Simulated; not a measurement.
**Al2O3: a line through a two-coordinate scan**

How does the energy of Al₂O₃ (R3m, No. 160; 5 atoms in the cell) vary with shift of Al1 along [0 0 1], at volume per atom at fixed shape = 9.802 Å³?

Computed with an electronic-structure code (DFT PBE, scalar-relativistic, plane waves, PAW, unless a step's input says otherwise).

16 further runs of the same task are left out: 16 set aside as unsound or not needed.

## (1) The starting structure

It takes space group R3m (No. 160, trigonal). The conventional cell has a = 3.034 Å, b = 3.034 Å, c = 17.505 Å, α = 90.00°, β = 90.00°, γ = 120.00°. Al (site symmetry 3m) has 6 O at 1.98 to 2.01 Å as nearest neighbours. Around Al (site symmetry 3m) lie 5 O at 1.75 to 1.98 Å. O (site symmetry 3m) is surrounded by 3 Al at 1.75 Å. O (site symmetry 3m) has 4 Al at 1.94 to 2.01 Å as nearest neighbours. Around O (site symmetry 3m) lie 4 Al at 1.98 Å.

Structure file:

```cif
data_structure
_symmetry_space_group_name_H-M 'R3m:H'
_symmetry_Int_Tables_number 160
_cell_length_a 3.0344
_cell_length_b 3.0344
_cell_length_c 17.5054
_cell_angle_alpha 90.000
_cell_angle_beta 90.000
_cell_angle_gamma 120.000
_cell_volume 139.59
loop_
_atom_site_label
_atom_site_type_symbol
_atom_site_symmetry_multiplicity
_atom_site_Wyckoff_symbol
_atom_site_fract_x
_atom_site_fract_y
_atom_site_fract_z
_atom_site_occupancy
Al1 Al 3 a 0.00000 0.00000 0.19297 1
Al2 Al 3 a 0.66667 0.33333 0.02656 1
O1 O 3 a 0.00000 0.00000 0.02817 1
O2 O 3 a 0.33333 0.66667 0.24878 1
O3 O 3 a 0.66667 0.33333 0.13986 1
```

It goes back to an entry of the Materials Project, which need not be the stable form.

This cell was relaxed beforehand with the same method: volume 9.31 Å³/atom, gap on the mesh 4.01 eV.

## (2) Plan of the line

Atoms count from 1 in the order of the input.

The energy is mapped over a free internal coordinate and the cell.

The axes are (1) shift of Al1 along [0 0 1], its symmetry partners moved as symmetry demands (measured in the relaxed cell): 7 values from −0.21 Å; (2) volume per atom at fixed shape: 7 values from 8.562 to 10.050 Å³.

Nothing else is relaxed (all other coordinates fixed). Energies count from the relaxed crystal. Points are written as (first, second).

## (3) Grid point (−0.21 Å, 9.802 Å³)

Contents of input.yaml:

```yaml
crystal:
  lattice:
    - [1.5437014202, 0.8912564305, 5.9370057844]
    - [-1.5437014202, 0.8912564305, 5.9370057844]
    - [0.0, -1.782512861, 5.9370057844]
  atoms:
    - { symbol: Al, position: [0.819025771, 0.819025771, 0.819025771] }
    - { symbol: Al, position: [0.3067749884, 0.3067749884, 0.3067749884] }
    - { symbol: O, position: [0.97183284, 0.97183284, 0.97183284] }
    - { symbol: O, position: [0.4178835505, 0.4178835505, 0.4178835505] }
    - { symbol: O, position: [0.1934781351, 0.1934781351, 0.1934781351] }
basis:
  ecutwfc: 520.0
kpoints:
  mp_grid: { grid: [9, 9, 9] }
hamiltonian:
  xc: pbe
  pseudopotentials: { kind: paw, paw: { folder: soft_1 } }
scf:
  occupations: { method: gaussian, width: 0.05 }
output:
  forces: true
  stress: true
  eigenvalues: true
```

On the command line:

```sh
> dft run input.yaml --threads 1 --pin off --max-ram 2048MiB --backend cpu --events-out ev --progress --plain --runs-dir out
```

Output:

```text
Warning: RAYON_NUM_THREADS=1 ignored (pool sized by the plan → 1); use --threads N
basis.fft_grid_basis auto: the FFT boxes are laid along the combinations [[1, 0, -1], [0, 1, -1], [0, 0, 1]] of the cell's own vectors, 3.087, 3.087 and 6.199 Å long. The dense box has 24×24×48 points. Along the cell's own vectors, as sized, it would have 48×48×48, 4.00 times as many. Of the 6 symmetry operations that the crystal satisfies within crystal.symmetry.tolerance (time reversal apart; of a slab, those that keep its plane) the dense box along the cell's own vectors carries 6, and the one as laid loses 4 of those. basis.fft_grid_basis: typed keeps the cell's own vectors: state it where this run's energies or levels are differenced outside the engine with another run's, or held beside a run that keeps those vectors.
Engine: dft, x86_64-unknown-linux-gnu
Pseudopotentials: kind: paw
Pseudopotential: Al, paw, valence charge 3, recommended cutoff 420 eV (normal), <dir>
Pseudopotential: O, paw, valence charge 6, recommended cutoff 420 eV (normal), <dir>
Functional definition: PBE
  parameter kappa = 0.804
  parameter beta = 0.06672455060314922
  exchange = pbe_x(kappa = kappa, mu = beta*pi^2/3)
  correlation = pbe_c(beta = beta)
Crystal: 5 atoms, lattice volume = 49.010 Å³
Basis set: ecut = 520 eV, 1307 PW (Γ), FFT grids on a1−a3, a2−a3, a3, exchange–correlation on 48×48×96 points (8 copies of the dense FFT grid, shifted against one another)
Bands: 17, of which v1, the nominal top of the filled ones, is band 12 counted from 1 (11 counted from 0)
Symmetry: 6 space group operations
Space group: R3m (ITA 160), of the structure as read, at distance tolerance 3.7e-5 Å
k-points: 85 of 729 (time reversal used)
Non-local potential: Al, projectors of the file, l = 0: 2, l = 1: 2, l = 2: 1
Non-local potential: O, projectors of the file, l = 0: 2, l = 1: 2, l = 2: 1
PAW form: soft (Blöchl's): semilocal exchange-correlation on the pseudo side does not see the compensation charge
PAW one-centre angular grid: Al, 110 points (default); XC on 64 Gauss nodes
PAW one-centre angular grid: O, 110 points (default); XC on 64 Gauss nodes
Initial density: superposition of atomic densities (chi_scale 0.1, normalization cell, long waves kept (reshape's long-wave potential 0.08 eV rms))
Initial wavefunctions: pseudopotential atomic-orbital guess
Functional: x = pbe(κ = 0.804, μ = 0.2195149727645171), c = pbe(β = 0.06672455060314922)
SCF iter   1: F=—  HF=-2785.945732 eV  |F-HF|=—  |Δ(HF+E_count)|=         —  Δρ=1.25e-1  dr2=7.78e0  ethr=3.10e-3  ⟨swp⟩=6.2  Hψ=7897  notcnv=0
preconditioner: auto → none  [insulator: Δε(μ)=4.585 eV  Ē_g=16.804 eV  σ=0.050 eV  W_gap=1.00  n_scr=10 (ndim 8)  ℏωp=26.0 eV  f_vac=0.000  D(μ)=0.00/eV (n_scr^D=0)  ε∞_Penn≈3.4]
SCF iter   2: F=—  HF=-2783.926280 eV  |F-HF|=—  |Δ(HF+E_count)|=    2.02e0  Δρ=3.28e-2  dr2=3.78e-1  ethr=3.10e-3  ⟨swp⟩=2.8  Hψ=3603  notcnv=0  defer=85
SCF iter   3: F=—  HF=-2783.883694 eV  |F-HF|=—  |Δ(HF+E_count)|=   4.26e-2  Δρ=1.25e-2  dr2=5.01e-2  ethr=1.57e-3  ⟨swp⟩=2.0  Hψ=1698  notcnv=0  defer=85
SCF iter   4: F=—  HF=-2783.886198 eV  |F-HF|=—  |Δ(HF+E_count)|=   2.50e-3  Δρ=9.09e-4  dr2=2.06e-4  ethr=2.09e-4  ⟨swp⟩=3.0  Hψ=2720  notcnv=0  defer=85
SCF iter   5: F=—  HF=-2783.886259 eV  |F-HF|=—  |Δ(HF+E_count)|=   6.13e-5  Δρ=1.85e-4  dr2=8.62e-6  ethr=8.59e-7  ⟨swp⟩=2.0  Hψ=2119  notcnv=0
automatic band count: iteration 5 solves 16 bands in place of 17: the levels show a gap, and the empty bands left out lie too high to hold charge; the band table lists the bands solved (type scf.n_extra_bands for more)
SCF iter   6: F=—  HF=-2783.886269 eV  |F-HF|=—  |Δ(HF+E_count)|=   1.00e-5  Δρ=5.29e-5  dr2=9.81e-7  ethr=3.59e-8  ⟨swp⟩=2.0  Hψ=2125  notcnv=0
SCF iter   7: F=-2783.886269 eV  HF=-2783.886269 eV  |F-HF|=4.79e-9  |Δ(HF+E_count)|=   1.80e-7  Δρ=1.09e-5  dr2=2.69e-8  ethr=4.17e-10  ⟨swp⟩=3.0  Hψ=5905  notcnv=0
SCF 1 converged in 7 iterations: F = -2783.886269 eV  dr2 = 2.69e-8
SCF converged after 7 iterations
Free energy (F): -2783.886269 eV
Harris-Foulkes:  -2783.886269 eV  (|F-HF|=4.79e-9)
Internal energy: -2783.886269 eV  (E = F + TS)
E sigma→0 (E₀):  -2783.886269 eV
Fermi energy:    8.621717 eV
--- Per-component energies (eV) ---
  E_band       = -0.264631
  E_kinetic    = 561.178275
  E_local      = -1068.056345  (includes V_loc(G=0)·N_el)
  E_nonlocal   = 174.772291
  E_hartree    = 403.179956
  E_xc         = -293.219525
  E_vxc        = -336.647086  (∫ρ·V_xc dr)
  E_paw        = -1427.603315  (= ΣΔE_a)
  E_vpaw       = -137.868956  (= ΣTr[D̂ρ^β])
  E_aug_tail   = 0.000647  (compensation charges beyond the density's cutoff)
  E_ewald      = -1134.138254
  E_smearing   = -0.000000  (= −TS)
  E_closure    = 0.000000  (closes the sum)
  Σ components = -2783.886269   (vs F -2783.886269, Δ=0.00e0)
--- Forces (eV/Å), atoms counted from 1 ---
  atom   1  Al    -0.00000000     0.00000000    -3.78041868
  atom   2  Al     0.00000000    -0.00000000     2.08468334
  atom   3  O     -0.00000000     0.00000000    -0.92452262
  atom   4  O      0.00000000    -0.00000000     1.15759768
  atom   5  O      0.00000000    -0.00000000     1.46264889
  max |Σ_I F_I| component: 1.14e-5 eV/Å
--- Stress (GPa, compression-positive) ---
       -5.734759       0.000000      -0.000000
        0.000000      -5.734759       0.000000
       -0.000000       0.000000     -13.681896
  P = ⅓ Tr σ = -8.3838 GPa (-83.838 kbar)
--- Band table (eV; the first three rows and the last of 85) ---
  k-point 0: bands = ["-12.8333", "-11.4771", "-9.0223", "1.7191", "2.7341", "2.8531", "2.8531", "3.9948", "3.9948", "6.7613", "7.0265", "7.0265", "10.2162", "13.3642", "14.6597", "18.3092"]
  k-point 1: bands = ["-12.7261", "-11.4267", "-8.9704", "1.4988", "2.2996", "2.7712", "2.9805", "3.9243", "3.9440", "6.5264", "6.6711", "6.9813", "10.9091", "13.6762", "14.9304", "17.9196"]
  k-point 2: bands = ["-12.4329", "-11.3011", "-8.8429", "0.8424", "1.7800", "2.5752", "2.6498", "3.7493", "4.0737", "5.8310", "6.3263", "6.8683", "12.2098", "14.0565", "15.5784", "17.3436"]
  k-point 84: bands = ["-12.6070", "-11.6527", "-8.8298", "1.1527", "2.3590", "2.7524", "3.2929", "3.9593", "4.4856", "5.4914", "6.8093", "6.9605", "12.1088", "12.6125", "14.8099", "17.9055"]
```

Run time: 7.7 s. Hardware: 1 thread of Intel Xeon Platinum 8259CL at 2.50GHz (Skylake/Cascade Lake), shared host; peak memory 0.44 GiB.

On the map this point reads 99 meV/atom.

## (4) The run at (0.00 Å, 9.802 Å³)

Changes to input.yaml since step 3:

```diff
@@ -6,3 +6,3 @@
   atoms:
-    - { symbol: Al, position: [0.819025771, 0.819025771, 0.819025771] }
+    - { symbol: Al, position: [0.807029466, 0.807029466, 0.807029466] }
     - { symbol: Al, position: [0.3067749884, 0.3067749884, 0.3067749884] }
```

On the command line:

```sh
> dft run input.yaml --threads 1 --pin off --max-ram 2048MiB --backend cpu --events-out ev --progress --plain --runs-dir out
```

Output:

```text
Warning: RAYON_NUM_THREADS=1 ignored (pool sized by the plan → 1); use --threads N
basis.fft_grid_basis auto: the FFT boxes are laid along the combinations [[1, 0, -1], [0, 1, -1], [0, 0, 1]] of the cell's own vectors, 3.087, 3.087 and 6.199 Å long. The dense box has 24×24×48 points. Along the cell's own vectors, as sized, it would have 48×48×48, 4.00 times as many. Of the 6 symmetry operations that the crystal satisfies within crystal.symmetry.tolerance (time reversal apart; of a slab, those that keep its plane) the dense box along the cell's own vectors carries 6, and the one as laid loses 4 of those. basis.fft_grid_basis: typed keeps the cell's own vectors: state it where this run's energies or levels are differenced outside the engine with another run's, or held beside a run that keeps those vectors.
[... 9 set-up lines as earlier in the session ...]
Crystal: 5 atoms, lattice volume = 49.010 Å³
Basis set: ecut = 520 eV, 1307 PW (Γ), FFT grids on a1−a3, a2−a3, a3, exchange–correlation on 48×48×96 points (8 copies of the dense FFT grid, shifted against one another)
Bands: 17, of which v1, the nominal top of the filled ones, is band 12 counted from 1 (11 counted from 0)
[... 2 set-up lines as earlier in the session ...]
k-points: 85 of 729 (time reversal used)
[... 5 set-up lines as earlier in the session ...]
Initial density: superposition of atomic densities (chi_scale 0.1, normalization cell, long waves kept (reshape's long-wave potential 0.01 eV rms))
[... 2 set-up lines as earlier in the session ...]
SCF iter   1: F=—  HF=-2786.293869 eV  |F-HF|=—  |Δ(HF+E_count)|=         —  Δρ=1.24e-1  dr2=7.57e0  ethr=3.10e-3  ⟨swp⟩=6.1  Hψ=7822  notcnv=0
preconditioner: auto → none  [insulator: Δε(μ)=4.994 eV  Ē_g=16.879 eV  σ=0.050 eV  W_gap=1.00  n_scr=10 (ndim 8)  ℏωp=26.0 eV  f_vac=0.000  D(μ)=0.00/eV (n_scr^D=0)  ε∞_Penn≈3.4]
SCF iter   2: F=—  HF=-2784.336458 eV  |F-HF|=—  |Δ(HF+E_count)|=    1.96e0  Δρ=3.28e-2  dr2=3.69e-1  ethr=3.10e-3  ⟨swp⟩=2.9  Hψ=3610  notcnv=0  defer=85
SCF iter   3: F=—  HF=-2784.298384 eV  |F-HF|=—  |Δ(HF+E_count)|=   3.81e-2  Δρ=1.26e-2  dr2=5.00e-2  ethr=1.54e-3  ⟨swp⟩=2.0  Hψ=1697  notcnv=0  defer=85
SCF iter   4: F=—  HF=-2784.301291 eV  |F-HF|=—  |Δ(HF+E_count)|=   2.91e-3  Δρ=1.01e-3  dr2=3.06e-4  ethr=2.08e-4  ⟨swp⟩=3.0  Hψ=2720  notcnv=0  defer=85
SCF iter   5: F=—  HF=-2784.301315 eV  |F-HF|=—  |Δ(HF+E_count)|=   2.45e-5  Δρ=3.06e-4  dr2=1.95e-5  ethr=1.28e-6  ⟨swp⟩=2.0  Hψ=2125  notcnv=0
automatic band count: iteration 5 solves 16 bands in place of 17: the levels show a gap, and the empty bands left out lie too high to hold charge; the band table lists the bands solved (type scf.n_extra_bands for more)
SCF iter   6: F=—  HF=-2784.301324 eV  |F-HF|=—  |Δ(HF+E_count)|=   9.14e-6  Δρ=6.56e-5  dr2=1.56e-6  ethr=8.11e-8  ⟨swp⟩=2.0  Hψ=2124  notcnv=0
SCF iter   7: F=-2784.301324 eV  HF=-2784.301324 eV  |F-HF|=2.87e-8  |Δ(HF+E_count)|=   2.56e-7  Δρ=1.52e-5  dr2=6.78e-8  ethr=4.17e-10  ⟨swp⟩=3.1  Hψ=5932  notcnv=0
SCF 1 converged in 7 iterations: F = -2784.301324 eV  dr2 = 6.78e-8
SCF converged after 7 iterations
Free energy (F): -2784.301324 eV
Harris-Foulkes:  -2784.301324 eV  (|F-HF|=2.87e-8)
Internal energy: -2784.301324 eV  (E = F + TS)
E sigma→0 (E₀):  -2784.301324 eV
Fermi energy:    8.528893 eV
--- Per-component energies (eV) ---
  E_band       = 0.705064
  E_kinetic    = 560.850922
  E_local      = -1065.509644  (includes V_loc(G=0)·N_el)
  E_nonlocal   = 174.631917
  E_hartree    = 402.561332
  E_xc         = -293.174390
  E_vxc        = -336.591461  (∫ρ·V_xc dr)
  E_paw        = -1427.534320  (= ΣΔE_a)
  E_vpaw       = -137.791995  (= ΣTr[D̂ρ^β])
  E_aug_tail   = 0.000644  (compensation charges beyond the density's cutoff)
  E_ewald      = -1136.127785
  E_smearing   = -0.000000  (= −TS)
  E_closure    = 0.000000  (closes the sum)
  Σ components = -2784.301324   (vs F -2784.301324, Δ=0.00e0)
--- Forces (eV/Å), atoms counted from 1 ---
  atom   1  Al    -0.00000000    -0.00000000     0.01459770
  atom   2  Al     0.00000000     0.00000000     0.02216614
  atom   3  O     -0.00000000    -0.00000000     0.00584355
  atom   4  O     -0.00000000     0.00000000     0.08215762
  atom   5  O      0.00000000     0.00000000    -0.12474519
  max |Σ_I F_I| component: 1.98e-5 eV/Å
--- Stress (GPa, compression-positive) ---
      -10.597155       0.000000      -0.000000
        0.000000     -10.597155       0.000000
       -0.000000       0.000000      -8.763921
  P = ⅓ Tr σ = -9.9861 GPa (-99.861 kbar)
--- Band table (eV; the first three rows and the last of 85) ---
  k-point 0: bands = ["-12.5005", "-10.8852", "-9.8247", "2.0392", "2.6275", "3.0789", "3.0789", "5.0853", "5.0853", "5.8519", "5.8519", "6.7433", "10.3144", "13.7969", "14.1141", "18.6456"]
  k-point 1: bands = ["-12.3930", "-10.8217", "-9.7850", "1.7187", "2.5512", "3.0049", "3.1021", "4.8376", "4.9429", "5.4386", "5.8663", "6.5968", "11.0159", "14.0338", "14.5235", "18.1180"]
  k-point 2: bands = ["-12.1020", "-10.6476", "-9.7003", "1.0219", "2.2472", "2.8269", "2.9693", "4.1435", "4.6359", "5.1499", "5.8570", "6.2548", "12.3275", "14.2969", "15.4122", "17.4019"]
  k-point 84: bands = ["-12.2307", "-11.2510", "-9.4855", "1.3423", "2.5357", "2.9895", "4.2161", "4.3662", "5.0228", "5.4215", "5.7993", "6.0497", "12.1692", "12.8084", "14.5297", "18.1602"]
```

Wall time 13 s (1 thread of Intel Xeon Platinum 8259CL at 2.50GHz (Skylake/Cascade Lake), shared host); peak memory 0.44 GiB.

That is 16 meV/atom from the zero.

## (5) Grid point (0.07 Å, 9.802 Å³)

Changes to input.yaml since step 4:

```diff
@@ -6,3 +6,3 @@
   atoms:
-    - { symbol: Al, position: [0.807029466, 0.807029466, 0.807029466] }
+    - { symbol: Al, position: [0.8030306977, 0.8030306977, 0.8030306977] }
     - { symbol: Al, position: [0.3067749884, 0.3067749884, 0.3067749884] }
```

On the command line:

```sh
> dft run input.yaml --threads 1 --pin off --max-ram 2048MiB --backend cpu --events-out ev --progress --plain --runs-dir out
```

Output:

```text
Warning: RAYON_NUM_THREADS=1 ignored (pool sized by the plan → 1); use --threads N
basis.fft_grid_basis auto: the FFT boxes are laid along the combinations [[1, 0, -1], [0, 1, -1], [0, 0, 1]] of the cell's own vectors, 3.087, 3.087 and 6.199 Å long. The dense box has 24×24×48 points. Along the cell's own vectors, as sized, it would have 48×48×48, 4.00 times as many. Of the 6 symmetry operations that the crystal satisfies within crystal.symmetry.tolerance (time reversal apart; of a slab, those that keep its plane) the dense box along the cell's own vectors carries 6, and the one as laid loses 4 of those. basis.fft_grid_basis: typed keeps the cell's own vectors: state it where this run's energies or levels are differenced outside the engine with another run's, or held beside a run that keeps those vectors.
[... 9 set-up lines as earlier in the session ...]
Crystal: 5 atoms, lattice volume = 49.010 Å³
Basis set: ecut = 520 eV, 1307 PW (Γ), FFT grids on a1−a3, a2−a3, a3, exchange–correlation on 48×48×96 points (8 copies of the dense FFT grid, shifted against one another)
Bands: 17, of which v1, the nominal top of the filled ones, is band 12 counted from 1 (11 counted from 0)
[... 2 set-up lines as earlier in the session ...]
k-points: 85 of 729 (time reversal used)
[... 5 set-up lines as earlier in the session ...]
Initial density: superposition of atomic densities (chi_scale 0.1, normalization cell, long waves kept (reshape's long-wave potential 0.03 eV rms))
[... 2 set-up lines as earlier in the session ...]
SCF iter   1: F=—  HF=-2786.249002 eV  |F-HF|=—  |Δ(HF+E_count)|=         —  Δρ=1.24e-1  dr2=7.59e0  ethr=3.10e-3  ⟨swp⟩=6.0  Hψ=7797  notcnv=0
preconditioner: auto → none  [insulator: Δε(μ)=4.947 eV  Ē_g=16.850 eV  σ=0.050 eV  W_gap=1.00  n_scr=10 (ndim 8)  ℏωp=26.0 eV  f_vac=0.000  D(μ)=0.00/eV (n_scr^D=0)  ε∞_Penn≈3.4]
SCF iter   2: F=—  HF=-2784.288431 eV  |F-HF|=—  |Δ(HF+E_count)|=    1.96e0  Δρ=3.28e-2  dr2=3.74e-1  ethr=3.10e-3  ⟨swp⟩=2.8  Hψ=3604  notcnv=0  defer=85
SCF iter   3: F=—  HF=-2784.248814 eV  |F-HF|=—  |Δ(HF+E_count)|=   3.96e-2  Δρ=1.25e-2  dr2=4.97e-2  ethr=1.56e-3  ⟨swp⟩=2.0  Hψ=1694  notcnv=0  defer=85
SCF iter   4: F=—  HF=-2784.251644 eV  |F-HF|=—  |Δ(HF+E_count)|=   2.83e-3  Δρ=1.07e-3  dr2=3.52e-4  ethr=2.07e-4  ⟨swp⟩=3.0  Hψ=2720  notcnv=0  defer=85
SCF iter   5: F=—  HF=-2784.251654 eV  |F-HF|=—  |Δ(HF+E_count)|=   9.50e-6  Δρ=3.28e-4  dr2=2.32e-5  ethr=1.47e-6  ⟨swp⟩=2.0  Hψ=2125  notcnv=0
automatic band count: iteration 5 solves 16 bands in place of 17: the levels show a gap, and the empty bands left out lie too high to hold charge; the band table lists the bands solved (type scf.n_extra_bands for more)
SCF iter   6: F=—  HF=-2784.251666 eV  |F-HF|=—  |Δ(HF+E_count)|=   1.19e-5  Δρ=7.40e-5  dr2=1.86e-6  ethr=9.68e-8  ⟨swp⟩=2.0  Hψ=2125  notcnv=0
SCF iter   7: F=-2784.251666 eV  HF=-2784.251666 eV  |F-HF|=3.95e-8  |Δ(HF+E_count)|=   2.93e-7  Δρ=1.68e-5  dr2=8.27e-8  ethr=4.17e-10  ⟨swp⟩=3.1  Hψ=6029  notcnv=0
SCF 1 converged in 7 iterations: F = -2784.251666 eV  dr2 = 8.27e-8
SCF converged after 7 iterations
Free energy (F): -2784.251666 eV
Harris-Foulkes:  -2784.251666 eV  (|F-HF|=3.95e-8)
Internal energy: -2784.251666 eV  (E = F + TS)
E sigma→0 (E₀):  -2784.251666 eV
Fermi energy:    8.507154 eV
--- Per-component energies (eV) ---
  E_band       = 0.685863
  E_kinetic    = 560.824069
  E_local      = -1065.247819  (includes V_loc(G=0)·N_el)
  E_nonlocal   = 174.647249
  E_hartree    = 402.415791
  E_xc         = -293.165119
  E_vxc        = -336.578249  (∫ρ·V_xc dr)
  E_paw        = -1427.528876  (= ΣΔE_a)
  E_vpaw       = -137.782489  (= ΣTr[D̂ρ^β])
  E_aug_tail   = 0.000644  (compensation charges beyond the density's cutoff)
  E_ewald      = -1136.197605
  E_smearing   = -0.000000  (= −TS)
  E_closure    = -0.000000  (closes the sum)
  Σ components = -2784.251666   (vs F -2784.251666, Δ=0.00e0)
--- Forces (eV/Å), atoms counted from 1 ---
  atom   1  Al     0.00000000    -0.00000000     1.38127292
  atom   2  Al     0.00000000     0.00000000    -0.67090587
  atom   3  O      0.00000000    -0.00000000     0.29274073
  atom   4  O     -0.00000000     0.00000000    -0.39969591
  atom   5  O     -0.00000000     0.00000000    -0.60337639
  max |Σ_I F_I| component: 3.55e-5 eV/Å
--- Stress (GPa, compression-positive) ---
      -10.627241       0.000000      -0.000000
        0.000000     -10.627241       0.000000
       -0.000000       0.000000      -8.381386
  P = ⅓ Tr σ = -9.8786 GPa (-98.786 kbar)
--- Band table (eV; the first three rows and the last of 85) ---
  k-point 0: bands = ["-12.5103", "-10.9849", "-9.7184", "1.9705", "2.6866", "3.0887", "3.0887", "4.8829", "4.8829", "6.0373", "6.0373", "6.7574", "10.2569", "13.8018", "14.1396", "18.6857"]
  k-point 1: bands = ["-12.4020", "-10.9255", "-9.6752", "1.6852", "2.5534", "3.0138", "3.1215", "4.6333", "4.7660", "5.6321", "6.0274", "6.6170", "10.9556", "14.0457", "14.5422", "18.1086"]
  k-point 2: bands = ["-12.1081", "-10.7670", "-9.5775", "1.0116", "2.1898", "2.8336", "2.9965", "4.0620", "4.4959", "5.2400", "5.9839", "6.2869", "12.2455", "14.3375", "15.3864", "17.3427"]
  k-point 84: bands = ["-12.2359", "-11.3212", "-9.4132", "1.3193", "2.5479", "2.9984", "4.0664", "4.4232", "4.8218", "5.4359", "5.9855", "6.1350", "12.0471", "12.8449", "14.5717", "18.1328"]
```

Wall time 7.9 s (1 thread of Intel Xeon Platinum 8259CL at 2.50GHz (Skylake/Cascade Lake), shared host); peak memory 0.43 GiB.

That is 26 meV/atom from the zero.

(Part 1 of 2 ends here.)
